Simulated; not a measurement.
# B⁺ in [He] 2s2: an all-electron calculation

Wanted: eigenvalues, radial structure and energy terms of the boron ion B+.

The numbers are computed with a radial shooting solver on a logarithmic mesh, Libxc functionals (scalar-relativistic Kohn-Sham, r2SCAN, spin-unpolarised, spherical densities, finite nucleus), except any that are marked as measured or tabulated.

**Measured values to compare with.**

NIST reports: ionisation energy of B⁺ 25.1548 eV.

How close the calculation comes is told below.

**1. Starting point**

| Item | Value |
| --- | --- |
| element | boron (Z = 5) |
| charge | +1 |
| electrons | 4 |
| configuration | [He] 2s2 |
| nuclear rms radius | 2.406 fm |

The outer shells:

B⁺
```
[He] core
2s [↑↓]
```

In the logs a row gives level, spin channel, occupation and eigenvalue; Etot, Ekin, Encl (electron-nucleus), Eh (Hartree) and Exc are energies, all in hartree; err is the last residual, it the number of iterations.

**2. Self-consistent calculation**

The run's settings:

```text
Z 5
configuration [He] 2s2
relativity scalar-relativistic
functional r2scan,r2scan
spin unpolarised
nucleus finite rms 2.406 fm
c 137.035999084
```

On the command line:

```console
> python run_ks.py task.json out
```

The same process makes all the runs of this session.

The log of the run:

```text
1s      1   2.0000          -7.23180853
2s      1   2.0000          -0.72513309
Etot -24.323981225856897
Ekin 24.26276367646619
Encl -54.63110895492893
Eh 9.614589876585285
Exc -3.5702258239794373
err 6.983971623056209e-07
it 15
```

Residual by iteration: 7.1e-01, 4.6e-01, 7.0e-02, 3.7e-02, 3.2e-03, 2.3e-04, 8.6e-05, 1.5e-04, 8.7e-05, 6.5e-06, 1.7e-05, 2.7e-06, 4.4e-06, 7.0e-07, 7.0e-07.

**3. Orbitals and density**

Radial moments (bohr):

```
level  occupation  energy (eV)     <r>  outermost maximum (interpolated)  90 % within  nodes
   1s           2      -196.79  0.3275                             0.210        0.588      0
   2s           2      -19.732   1.787                              1.45         2.78      1
```

The radial density on a logarithmic grid:

```
r (bohr)  4πr²ρ (e/bohr)
  0.0112          0.1026
  0.0151          0.1811
  0.0205          0.3152
  0.0278          0.5382
  0.0377          0.8955
  0.0515           1.457
  0.0697           2.231
  0.0945           3.208
   0.128           4.236
   0.174           4.994
   0.237           5.047
   0.321           4.150
   0.436           2.618
   0.590           1.267
   0.800          0.7803
    1.09           1.027
    1.48           1.219
    2.01          0.9040
    2.72          0.3736
    3.69         0.07434
    5.04        0.005351
```

Electron localisation function: r (bohr), ELF and a bar.

```
   0.0101  1.00 ##############################
   0.0136  1.00 ##############################
   0.0185  1.00 ##############################
   0.0252  1.00 ##############################
   0.0342  1.00 ##############################
   0.0464  1.00 ##############################
   0.0628  1.00 ##############################
   0.0852  1.00 ##############################
    0.116  1.00 ##############################
    0.158  1.00 ##############################
    0.214  1.00 ##############################
    0.290  1.00 ##############################
    0.393  0.98 #############################
    0.532  0.45 #############
    0.727  0.02 #
    0.985  0.23 #######
     1.33  0.98 #############################
     1.81  1.00 ##############################
     2.45  1.00 ##############################
     3.35  1.00 ##############################
     4.54  1.00 ##############################
     6.15  1.00 ##############################
```

Radial Coulomb (F) and exchange (G) integrals, eV:

```
integral  shells   value
      F0  2s, 2s  13.788
      F0  2s, 1s  19.288
      G0  2s, 1s   1.370
      F0  1s, 1s  78.448
```

X-ray form factor f at sin θ/λ (1/Å): 0.05: 3.86, 0.15: 3.03, 0.25: 2.23, 0.4: 1.67, 0.6: 1.40, 1: 0.91, 1.5: 0.46.

**4. Summary of results**

| quantity | value |
| --- | --- |
| total energy | -24.32398 hartree |
| exchange-correlation share of it | 14.68 % |
| −T/E | 0.9975 |
| highest occupied level | 2s, -19.732 eV |
| most extended occupied level | 2s, <r> = 1.79 bohr |
| radius at density 0.001 e/bohr³ | 3.33 bohr |
| maxima of the radial density | 2 |
| ionisation energy, NIST | 25.155 (exp.) eV |

The radial density shows 2 maxima for 2 occupied principal shells. The top level binds by 19.732 eV, 78 % of the NIST ionisation energy of 25.155 eV; the potential of a semilocal functional falls off too fast, so its top eigenvalue is too shallow. 

The run behind this took 0.06 s of wall time on one thread (processor not recorded).
